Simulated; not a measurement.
# HfPd2: one candidate structure, part 2 of 2

Aim: relax HfPd2 from this start, structure listed in a database for this formula (I4/mmm, No. 139), and see where it ends.

DFT PBE, scalar-relativistic, plane waves, PAW. The steps go on from the part before.

## 4. Relaxing cell and atoms

File input.yaml:

```yaml
crystal:
  lattice:
    - [-1.7149358114, 1.7149358114, 4.4010488057]
    - [1.7149358114, -1.7149358114, 4.4010488057]
    - [1.7149358114, 1.7149358114, -4.4010488057]
  atoms:
    - { symbol: Hf, position: [0.0, 0.0, 0.0] }
    - { symbol: Pd, position: [0.3390199193, 0.3390199193, 0.0] }
    - { symbol: Pd, position: [0.6609800807, 0.6609800807, 0.0] }
basis:
  ecutwfc: 420
kpoints:
  mp_grid: { grid: [18, 18, 18] }
hamiltonian:
  xc: pbe
scf:
  occupations: { method: gaussian, width: 0.1 }
output:
  forces: true
  stress: true
  eigenvalues: true
relax:
  adjacent_minimum: "off"
  f_tol: 0.01
  max_steps: 80
  cell: { stress_tol: 0.05 }
```

The run is started by

```
dft run input.yaml --threads 1 --pin off --max-ram 2560MiB --backend cpu --events-out ev --progress --plain --runs-dir out
```

Standard output:

```text
Warning: RAYON_NUM_THREADS=1 ignored (pool sized by the plan → 1); use --threads N
basis.fft_grid_basis auto: the FFT boxes are laid along the combinations [[1, 0, 1], [0, 1, 1], [0, 0, 1]] of the cell's own vectors, 3.430, 3.430 and 5.025 Å long. The dense box has 24×24×36 points. Along the cell's own vectors, as sized, it would have 36×36×36, 2.25 times as many. Of the 16 symmetry operations that the crystal satisfies within crystal.symmetry.tolerance (time reversal apart; of a slab, those that keep its plane) the dense box along the cell's own vectors carries 16, and the one as laid loses 12 of those. basis.fft_grid_basis: typed keeps the cell's own vectors: state it where this run's energies or levels are differenced outside the engine with another run's, or held beside a run that keeps those vectors.
Engine: dft, aarch64-unknown-linux-gnu
Pseudopotentials: kind: paw
Pseudopotential: Hf, paw, valence charge 26, recommended cutoff 420 eV (normal), Hf.paw
Pseudopotential: Pd, paw, valence charge 18, recommended cutoff 420 eV (normal), Pd.paw
Functional definition: PBE
  parameter kappa = 0.804
  parameter beta = 0.06672455060314922
  exchange = pbe_x(kappa = kappa, mu = beta*pi^2/3)
  correlation = pbe_c(beta = beta)
Crystal: 3 atoms, lattice volume = 51.774 Å³
Basis set: ecut = 420 eV, 1039 PW (Γ), FFT grids on a1+a3, a2+a3, a3, exchange–correlation on 48×48×72 points (8 copies of the dense FFT grid, shifted against one another)
Bands: 38, of which v1, the nominal top of the filled ones, is band 31 counted from 1 (30 counted from 0)
Symmetry: 16 space group operations
Space group: I4/mmm (ITA 139), of the structure as read, at distance tolerance 3.7e-5 Å
k-points: 480 of 5832
Non-local potential: Hf, projectors of the file, l = 0: 3, l = 1: 2, l = 2: 2, l = 3: 3
Non-local potential: Pd, projectors of the file, l = 0: 2, l = 1: 2, l = 2: 2, l = 3: 1
PAW form: soft (Blöchl's): semilocal exchange-correlation on the pseudo side does not see the compensation charge
PAW one-centre angular grid: Hf, 590 points (default); XC on 64 Gauss nodes
PAW one-centre angular grid: Pd, 590 points (default); XC on 64 Gauss nodes
Initial density: superposition of atomic densities (neutral atoms: chi_scale 0, normalization atom), corrected by the library's trained network
Initial wavefunctions: pseudopotential atomic-orbital guess
Functional: x = pbe(κ = 0.804, μ = 0.2195149727645171), c = pbe(β = 0.06672455060314922)
SCF iter   1: F=—  HF=-29669.450246 eV  |F-HF|=—  |Δ(HF+E_count)|=         —  Δρ=4.71e-3  dr2=1.08e-2  ethr=1.77e-3  ⟨swp⟩=5.7  Hψ=67460  notcnv=0  defer=3
preconditioner: auto → Kerker (q_TF=auto, 2.811 Å⁻¹)  [metal: Δε(μ)=0.012 eV  Ē_g=13.847 eV  σ=0.100 eV  W_gap=0.07  n_scr=14 (ndim 8)  ℏωp=34.2 eV  f_vac=0.000  D(μ)=1.87/eV (n_scr^D=10)]
SCF iter   2: F=—  HF=-29669.449638 eV  |F-HF|=—  |Δ(HF+E_count)|=   6.07e-4  Δρ=2.53e-3  dr2=2.99e-3  ethr=1.74e-5  ⟨swp⟩=1.3  Hψ=22562  notcnv=0  defer=3
SCF iter   3: F=—  HF=-29669.449347 eV  |F-HF|=—  |Δ(HF+E_count)|=   2.92e-4  Δρ=5.27e-4  dr2=1.78e-4  ethr=4.82e-6  ⟨swp⟩=2.2  Hψ=24020  notcnv=0  defer=3
SCF iter   4: F=—  HF=-29669.449328 eV  |F-HF|=—  |Δ(HF+E_count)|=   1.83e-5  Δρ=1.32e-4  dr2=1.34e-5  ethr=2.87e-7  ⟨swp⟩=2.1  Hψ=26694  notcnv=0  defer=3
SCF iter   5: F=—  HF=-29669.449312 eV  |F-HF|=—  |Δ(HF+E_count)|=   1.61e-5  Δρ=7.35e-5  dr2=2.38e-6  ethr=2.16e-8  ⟨swp⟩=2.1  Hψ=31298  notcnv=0  defer=3
SCF iter   6: F=—  HF=-29669.449308 eV  |F-HF|=—  |Δ(HF+E_count)|=   4.26e-6  Δρ=2.68e-5  dr2=3.21e-7  ethr=3.84e-9  ⟨swp⟩=2.3  Hψ=31510  notcnv=0  defer=3
SCF iter   7: F=-29669.449308 eV  HF=-29669.449308 eV  |F-HF|=1.29e-8  |Δ(HF+E_count)|=   9.73e-9  Δρ=5.42e-6  dr2=2.20e-8  ethr=1.61e-10  ⟨swp⟩=7.0  Hψ=68968  notcnv=0
SCF 1 converged in 7 iterations: F = -29669.449308 eV  dr2 = 2.20e-8
relax step   1: F+E_penalty+E_count = -29669.44930812 eV  Δ(F+E_penalty+E_count) = +0.000e0 eV  max|allowed force component| = 2.812e-3 eV/Å  Δτ_max = 0.0000 Å  P = -0.217 GPa  Ω = 51.774 Å³  (7 SCF iters, dr2 threshold 1.00e-7 eV, accepted)
Crystal: 3 atoms, lattice volume = 51.580 Å³
Initial density: handed on by an earlier stage of this run
Initial wavefunctions: those handed on with the density
iter 1 solved again at ethr=3.10e-6 eV; its pass at ethr=3.10e-3 eV (dr2=1.92e-3 eV) is discarded
SCF iter   1: F=—  HF=-29669.449795 eV  |F-HF|=—  |Δ(HF+E_count)|=         —  Δρ=1.39e-3  dr2=1.81e-3  ethr=3.10e-6  ⟨swp⟩=2.0  Hψ=76002  notcnv=0
preconditioner: auto → Kerker (q_TF=auto, 2.813 Å⁻¹)  [metal: Δε(μ)=0.002 eV  Ē_g=13.857 eV  σ=0.100 eV  W_gap=0.01  n_scr=14 (ndim 8)  ℏωp=34.3 eV  f_vac=0.000  D(μ)=1.90/eV (n_scr^D=10)]
SCF iter   2: F=—  HF=-29669.449590 eV  |F-HF|=—  |Δ(HF+E_count)|=   2.05e-4  Δρ=7.10e-4  dr2=5.26e-4  ethr=2.92e-6  ⟨swp⟩=1.0  Hψ=18240  notcnv=0
SCF iter   3: F=—  HF=-29669.449497 eV  |F-HF|=—  |Δ(HF+E_count)|=   9.39e-5  Δρ=2.09e-4  dr2=5.17e-5  ethr=8.49e-7  ⟨swp⟩=1.3  Hψ=19462  notcnv=0
SCF iter   4: F=—  HF=-29669.449472 eV  |F-HF|=—  |Δ(HF+E_count)|=   2.43e-5  Δρ=9.54e-5  dr2=4.80e-6  ethr=8.35e-8  ⟨swp⟩=2.0  Hψ=30035  notcnv=0
SCF iter   5: F=—  HF=-29669.449469 eV  |F-HF|=—  |Δ(HF+E_count)|=   3.54e-6  Δρ=4.41e-5  dr2=6.00e-7  ethr=7.74e-9  ⟨swp⟩=2.0  Hψ=24298  notcnv=0
SCF iter   6: F=-29669.449469 eV  HF=-29669.449469 eV  |F-HF|=1.22e-7  |Δ(HF+E_count)|=   1.12e-7  Δρ=8.21e-6  dr2=2.90e-8  ethr=4.84e-10  ⟨swp⟩=4.8  Hψ=71643  notcnv=0
SCF 2 converged in 6 iterations: F = -29669.449469 eV  dr2 = 2.90e-8
relax step   2: F+E_penalty+E_count = -29669.44946869 eV  Δ(F+E_penalty+E_count) = -1.606e-4 eV  max|allowed force component| = 1.772e-2 eV/Å  Δτ_max = 0.0011 Å  P = +0.401 GPa  Ω = 51.580 Å³  energy of the carried Pulay correction = +7.193e-5 eV  (6 SCF iters, dr2 threshold 3.00e-7 eV, accepted)
Crystal: 3 atoms, lattice volume = 51.711 Å³
iter 1 solved again at ethr=1.35e-6 eV; its pass at ethr=3.10e-3 eV (dr2=8.37e-4 eV) is discarded
SCF iter   1: F=—  HF=-29669.449774 eV  |F-HF|=—  |Δ(HF+E_count)|=         —  Δρ=9.06e-4  dr2=8.91e-4  ethr=1.35e-6  ⟨swp⟩=2.5  Hψ=71099  notcnv=0
preconditioner: auto → Kerker (q_TF=auto, 2.812 Å⁻¹)  [metal: Δε(μ)=0.010 eV  Ē_g=13.844 eV  σ=0.100 eV  W_gap=0.05  n_scr=14 (ndim 8)  ℏωp=34.3 eV  f_vac=0.000  D(μ)=1.89/eV (n_scr^D=10)]
SCF iter   2: F=—  HF=-29669.449680 eV  |F-HF|=—  |Δ(HF+E_count)|=   9.45e-5  Δρ=4.54e-4  dr2=2.63e-4  ethr=1.35e-6  ⟨swp⟩=1.0  Hψ=18240  notcnv=0
SCF iter   3: F=—  HF=-29669.449619 eV  |F-HF|=—  |Δ(HF+E_count)|=   6.05e-5  Δρ=1.35e-4  dr2=2.47e-5  ethr=4.24e-7  ⟨swp⟩=1.2  Hψ=18398  notcnv=0
SCF iter   4: F=—  HF=-29669.449615 eV  |F-HF|=—  |Δ(HF+E_count)|=   4.74e-6  Δρ=6.42e-5  dr2=1.95e-6  ethr=3.98e-8  ⟨swp⟩=2.0  Hψ=30131  notcnv=0
iter 5 did not close the SCF: its close was put off for the readings that it lacked (scf_convergence_deferred on its scf_iter line)
SCF iter   5: F=-29669.449613 eV  HF=-29669.449613 eV  |F-HF|=1.31e-8  |Δ(HF+E_count)|=   1.87e-6  Δρ=2.84e-5  dr2=2.64e-7  ethr=3.14e-9  ⟨swp⟩=2.0  Hψ=25198  notcnv=0
SCF iter   6: F=-29669.449613 eV  HF=-29669.449613 eV  |F-HF|=4.96e-8  |Δ(HF+E_count)|=   5.15e-8  Δρ=5.64e-6  dr2=1.26e-8  ethr=4.27e-10  ⟨swp⟩=2.5  Hψ=67667  notcnv=0
SCF 3 converged in 6 iterations: F = -29669.449613 eV  dr2 = 1.26e-8
relax step   3: F+E_penalty+E_count = -29669.44961280 eV  Δ(F+E_penalty+E_count) = -1.441e-4 eV  max|allowed force component| = 3.217e-3 eV/Å  Δτ_max = 0.0001 Å  P = -0.019 GPa  Ω = 51.711 Å³  energy of the carried Pulay correction = +2.221e-5 eV  (6 SCF iters, dr2 threshold 3.00e-7 eV, accepted)
Initial wavefunctions: pseudopotential atomic-orbital guess (no wavefunctions were taken with the density)
iter 1 solved again at ethr=1.13e-8 eV; its pass at ethr=3.10e-3 eV (dr2=7.03e-6 eV) is discarded
SCF iter   1: F=—  HF=-29669.449606 eV  |F-HF|=—  |Δ(HF+E_count)|=         —  Δρ=9.01e-6  dr2=1.71e-8  ethr=1.13e-8  ⟨swp⟩=3.6  Hψ=117490  notcnv=0
preconditioner: auto → Kerker (q_TF=auto, 2.812 Å⁻¹)  [metal: Δε(μ)=0.008 eV  Ē_g=13.844 eV  σ=0.100 eV  W_gap=0.04  n_scr=14 (ndim 8)  ℏωp=34.3 eV  f_vac=0.000  D(μ)=1.89/eV (n_scr^D=10)]
SCF iter   2: F=—  HF=-29669.449592 eV  |F-HF|=—  |Δ(HF+E_count)|=   1.49e-5  Δρ=4.65e-6  dr2=4.20e-9  ethr=2.75e-11  ⟨swp⟩=2.1  Hψ=32208  notcnv=0
SCF iter   3: F=—  HF=-29669.449592 eV  |F-HF|=—  |Δ(HF+E_count)|=  4.26e-10  Δρ=2.62e-6  dr2=1.66e-9  ethr=6.77e-12  ⟨swp⟩=2.0  Hψ=26424  notcnv=0
SCF iter   4: F=—  HF=-29669.449592 eV  |F-HF|=—  |Δ(HF+E_count)|=  9.68e-10  Δρ=7.83e-7  dr2=3.51e-10  ethr=2.68e-12  ⟨swp⟩=2.0  Hψ=26628  notcnv=0
SCF iter   5: F=—  HF=-29669.449592 eV  |F-HF|=—  |Δ(HF+E_count)|=  1.46e-11  Δρ=1.86e-7  dr2=4.10e-11  ethr=1.00e-12  ⟨swp⟩=3.0  Hψ=28368  notcnv=0
SCF iter   6: F=-29669.449592 eV  HF=-29669.449592 eV  |F-HF|=7.28e-12  |Δ(HF+E_count)|=  7.28e-12  Δρ=6.15e-8  dr2=3.89e-12  ethr=1.00e-12  ⟨swp⟩=5.0  Hψ=75939  notcnv=0
SCF 4 converged in 6 iterations: F = -29669.449592 eV  dr2 = 3.89e-12
relax step   4: F+E_penalty+E_count = -29669.44959156 eV  Δ(F+E_penalty+E_count) = +2.124e-5 eV  max|allowed force component| = 3.208e-3 eV/Å  Δτ_max = 0.0000 Å  P = -0.019 GPa  Ω = 51.711 Å³  stress off target by 2.44e-2 GPa  SCF on the basis re-selected at this cell (its energy is not comparable with the rows above)  (6 SCF iters)
basis re-selected at this cell: Δ(F+E_penalty+E_count) = +2.124e-5 eV, ΔP = +0.000 GPa vs the last step (what re-selecting the basis moved, of the pressure what is left beyond the Pulay correction that the steps carried, after the strain that the cell walked since its last selection, with what the two solves' SCF thresholds leave and, on support functions, any second-order correction that the steps lacked; it is no measure of the basis error at this ecutwfc). This SCF's stress stands 2.44e-2 GPa from its target on what of the cell is left free (relax.cell.stress_tol is 5.00e-2 GPa) and its largest allowed force component is 3.21e-3 eV/Å (relax.f_tol is 1.00e-2 eV/Å): within both
SCF converged after 6 iterations
Free energy (F): -29669.449592 eV
Harris-Foulkes:  -29669.449592 eV  (|F-HF|=7.28e-12)
Internal energy: -29669.440125 eV  (E = F + TS)
E sigma→0 (E₀):  -29669.444858 eV
Entropy (-TS):   -0.009466 eV (-3.155 meV/atom)
Fermi energy:    20.044034 eV
--- Per-component energies (eV) ---
  E_band       = -243.881851
  E_kinetic    = 1451.614636
  E_local      = -8608.538173  (includes V_loc(G=0)·N_el)
  E_nonlocal   = -812.430410
  E_hartree    = 3826.265672
  E_xc         = -638.696605
  E_vxc        = -691.071234  (∫ρ·V_xc dr)
  E_paw        = -14427.567413  (= ΣΔE_a)
  E_vpaw       = 764.011570  (= ΣTr[D̂ρ^β])
  E_aug_tail   = 0.000378  (compensation charges beyond the density's cutoff)
  E_ewald      = -10460.088210
  E_smearing   = -0.009466  (= −TS)
  E_closure    = -0.000000  (closes the sum)
  Σ components = -29669.449592   (vs F -29669.449592, Δ=0.00e0)
--- Forces (eV/Å), atoms counted from 1 ---
  atom   1  Hf    -0.00000000     0.00000000    -0.00000000
  atom   2  Pd    -0.00000000    -0.00000000    -0.00320836
  atom   3  Pd     0.00000000    -0.00000000     0.00320836
  max |Σ_I F_I| component: 2.78e-17 eV/Å
--- Stress (GPa, compression-positive) ---
       -0.024362       0.000000       0.000000
        0.000000      -0.024362      -0.000000
        0.000000       0.000000      -0.007467
  P = ⅓ Tr σ = -0.0187 GPa (-0.187 kbar)
--- Band table (eV; the first three rows and the last of 480) ---
  k-point 0: bands = ["-64.3434", "-64.3182", "-42.0837", "-30.1168", "-30.0958", "-30.0958", "-30.0286", "-30.0286", "-29.9774", "-10.7406", "-10.6373", "-10.6373", "7.9470", "7.9659", "7.9670", "7.9670", "7.9763", "7.9807", "7.9807", "12.6837", "15.9970", "16.3514", "16.4369", "16.6703", "16.7327", "17.4705", "17.4705", "17.6051", "17.6051", "18.5029", "19.3984", "21.5365", "21.9862", "21.9862", "24.4262", "24.7707", "27.8711", "31.5896"]
  k-point 1: bands = ["-64.3431", "-64.3184", "-42.0833", "-30.1173", "-30.0966", "-30.0947", "-30.0301", "-30.0288", "-29.9771", "-10.7393", "-10.6433", "-10.6426", "7.9478", "7.9662", "7.9667", "7.9669", "7.9763", "7.9803", "7.9806", "12.7907", "16.0171", "16.3559", "16.4551", "16.6360", "16.7483", "17.4526", "17.4648", "17.5125", "17.6527", "18.4311", "19.4853", "21.5551", "21.9506", "22.0228", "24.3908", "24.9731", "27.9081", "31.0667"]
  k-point 2: bands = ["-64.3422", "-64.3191", "-42.0822", "-30.1189", "-30.0989", "-30.0914", "-30.0345", "-30.0291", "-29.9764", "-10.7355", "-10.6603", "-10.6579", "7.9502", "7.9658", "7.9665", "7.9671", "7.9762", "7.9794", "7.9803", "13.1003", "16.0788", "16.3755", "16.4998", "16.5067", "16.8107", "17.3258", "17.3476", "17.4482", "17.7788", "18.3487", "19.6838", "21.6219", "21.8381", "22.0977", "24.2349", "25.4956", "28.0424", "30.1990"]
  k-point 479: bands = ["-64.3370", "-64.3246", "-42.0842", "-30.1043", "-30.1043", "-30.0585", "-30.0341", "-30.0200", "-30.0200", "-10.7504", "-10.6358", "-10.6358", "7.9491", "7.9672", "7.9674", "7.9674", "7.9749", "7.9791", "7.9791", "14.6478", "15.0991", "15.2111", "15.3142", "16.8417", "16.8417", "17.1766", "17.6700", "17.9063", "18.0308", "18.0308", "19.1822", "21.2028", "23.5662", "23.5662", "23.6430", "24.5913", "26.7122", "26.7122"]
--- Relaxed structure (3 steps of the walk, 3 accepted, 1 SCFs on fresh bases) ---
  F+E_penalty+E_count = -29669.44959156 eV   max|allowed force component| = 3.208e-3 eV/Å   (the final SCF, on the basis selected at the relaxed cell)
  cell:  # Å, volume = 51.7113 Å³
    - [-1.7167433728937977, 1.7167433728937977, 4.386465977951452]
    - [1.7167433728937977, -1.7167433728937977, 4.386465977951452]
    - [1.7167433728937977, 1.7167433728937977, -4.386465977951452]
  atoms:
    - { symbol: Hf, position: [1.0264619302044793e-21, 1.0264619302044752e-21, -1.1698263060735846e-36] }
    - { symbol: Pd, position: [0.33888304270288033, 0.33888304270288033, 4.401841816307262e-36] }
    - { symbol: Pd, position: [0.6611169572971196, 0.6611169572971196, -4.9137756241652654e-36] }
```

It took 3.2 min on 1 thread of Arm Neoverse V1, shared host; peak memory 0.88 GiB.

The steps of the relaxation:

| step | energy from step 1 (eV/cell) | largest force component (eV/Å) | pressure (GPa) | volume (Å³) |
| --- | --- | --- | --- | --- |
| 1 | 0.0000 | 0.0028 | -0.22 | 51.77 |
| 2 | -0.0002 | 0.0177 | 0.40 | 51.58 |
| 3 | -0.0003 | 0.0032 | -0.02 | 51.71 |
| 4 | -0.0003 | 0.0032 | -0.02 | 51.71 |

Step 1 is the start. Step 4 repeats the geometry before it on a plane-wave basis chosen anew for that cell, so its energy need not be comparable with the rows above.

Lengths and angles in the start's conventional setting:

|  | before | after | change |
| --- | --- | --- | --- |
| a (Å) | 3.430 | 3.433 | +0.1 % |
| b (Å) | 3.430 | 3.433 | +0.1 % |
| c (Å) | 8.802 | 8.773 | -0.3 % |
| volume (Å³/atom) | 17.26 | 17.24 | -0.1 % |
| shortest distance (Å) | 2.809 | 2.809 | 0.0 % |
| space group (0.01 Å) | I4/mmm | I4/mmm | same |

The run keeps the 16 symmetry operations of the start, so it could not have lowered the symmetry.

## 5. Results

The summary covers parts 1 to 2. Changes of volume or cell count from the first structure of part 1.

Formation energies count from the elements, computed with the same settings in runs not shown here.

```
                          quantity                                                                      value
               cell (conventional)  a = 3.433 Å, b = 3.433 Å, c = 8.773 Å, α = 90.00°, β = 90.00°, γ = 90.00°
                       space group                                                           I4/mmm (No. 139)
                            volume                                                              17.24 Å³/atom
                   gap on the mesh                                                               none (metal)
formation energy from the elements                                                             -0.794 eV/atom
```

What this shows: The space group stayed I4/mmm, and from the first guess the volume went from 16.78 to 17.24 Å³/atom. With -0.79 eV/atom it lies under the elements, which doesn't yet make it stable against other compounds of them. The runs treat Hf without spin-orbit coupling.
